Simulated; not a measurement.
# Al (Fm-3m): series of slab calculations in Python

Aim: a series of slab calculations, for Al (Fm-3m), run from a script.

Program: an electronic-structure code through its Python package. Level of theory: DFT PBE, plane waves, PAW. These are calculated values, not measurements.

## 1. Starting point

The structure is cubic, space group Fm-3m (No. 225). The conventional cell has a = 4.050 Å, b = 4.050 Å, c = 4.050 Å, α = 90.00°, β = 90.00°, γ = 90.00°. Al (site symmetry m-3m) has 12 Al at 2.86 Å in its first shell of neighbours.

No structure file is read: the coordinates are typed or built in the script.

## 2. The code

field_al.py reads:

```python
import warnings

import dft as az
from ase import Atoms
from ase.build import surface
import numpy as np
from tabulate import tabulate

warnings.simplefilter("ignore", az.DeckWarning)

atoms = Atoms(
    ["Al"],
    scaled_positions=[
        (0.0, 0.0, 0.0),
    ],
    cell=[
        (0.0, 2.024805, 2.024805),
        (2.024805, 0.0, 2.024805),
        (2.024805, 2.024805, 0.0),
    ],
    pbc=True,
)
rows = []
for value in [0.0, 0.1, 0.2, 0.3]:
    slab = surface(atoms, (1, 1, 0), 3, vacuum=6.0)
    slab.pbc = True
    calculation = az.Crystal.from_ase(slab).calculation()
    calculation = calculation.functional(az.Functional.PBE)
    calculation = calculation.basis(470).occupations(az.OccupationsMethod.COLD, width=0.1)
    calculation = calculation.kpoints(7, 7, 1).electric_field(axis=3, dipole_correction=True, amplitude=value)
    rep = calculation.run(threads=1).report
    face = rep["work_function"]
    rows.append((value, len(slab), rep["free_energy_ev"], face["dipole_moment_e_ang"], face.get("phi_plus_ev"), face.get("phi_minus_ev")))

print(tabulate(rows, headers=["field (V/A)", "atoms", "F (eV)", "dipole (e A)", "phi upper (eV)", "phi lower (eV)"], floatfmt=".4f", missingval="-"))
print(f"induced dipole per field: {np.polyfit([row[0] for row in rows], [row[3] for row in rows], 1)[0]:.3f} e A^2/V")
```

## 3. Launch

Launch:

```sh
$ python field_al.py
```

Standard output:

```text
RunWarning: efield: at this solve's end the planar-averaged density reaches 3.82e-5 e/Å³ inside the ramp window [0.8877, 0.1123] (bound 1e-5 e/Å³); the window's nearer edge stands 4.20 Å from this solve's nearest atom along the axis. Its work functions, free [...]
  field (V/A)    atoms      F (eV)    dipole (e A)    phi upper (eV)    phi lower (eV)
-------------  -------  ----------  --------------  ----------------  ----------------
       0.0000        3  -1611.5949         -0.0000            4.4228            4.4227
       0.1000        3  -1611.5966          0.0335            -                 -
       0.2000        3  -1611.6016          0.0672            -                 -
       0.3000        3  -1611.6100          0.1008            -                 -
induced dipole per field: 0.336 e A^2/V
```

(Warnings from the package without file and line, shortened, repeats left out.)

Run time: 7.3 s. Hardware: 1 thread of Arm Neoverse V2, shared host; peak memory 0.44 GiB.

## 4. What the script built

Run 4 starts from these 3 atoms:

```xyz
3
Lattice="2.864 0.000 0.000 0.000 2.864 0.000 0.000 0.000 16.050" Properties=species:S:1:pos:R:3 pbc="T T T"
Al    0.000    0.000    6.000
Al    1.432    1.432    8.025
Al    2.864    0.000   10.050
```

## 5. The engine's runs

From the records of these 4 runs:

```csv
run,efield.amplitude,energy from run 4 (meV/atom),SCF cycles,CPU time (s)
1,0,5.04,8,1
2,0.1,4.48,9,1.8
3,0.2,2.80,9,1.8
4,0.3,0.00,9,1.8
```

Energies are free energies F = E - TS of the smeared occupations. 

## 6. Outcome

| quantity | value |
| --- | --- |
| runs compared | 4 |
| range of energy | 5.04 meV/atom |
| lowest point, efield.amplitude | 0.30 |

The lowest point is at the last value of the scan; the highest lies 5.0 meV/atom above it. The density doesn't vanish in the vacuum (a short gap or a low cutoff), which blurs the vacuum level. The mesh is modest for a metal, so energies can be off by several to tens of meV an atom and pressures by half a GPa or more; differences at equal mesh fare better. The slabs are thin, unrelaxed cuts of the structure as given, on a modest mesh, so the surface energy isn't converged; Miller indices refer to the cell as typed, and unlike faces give only a mean. The script silences the warnings on its input, which a real study should read.
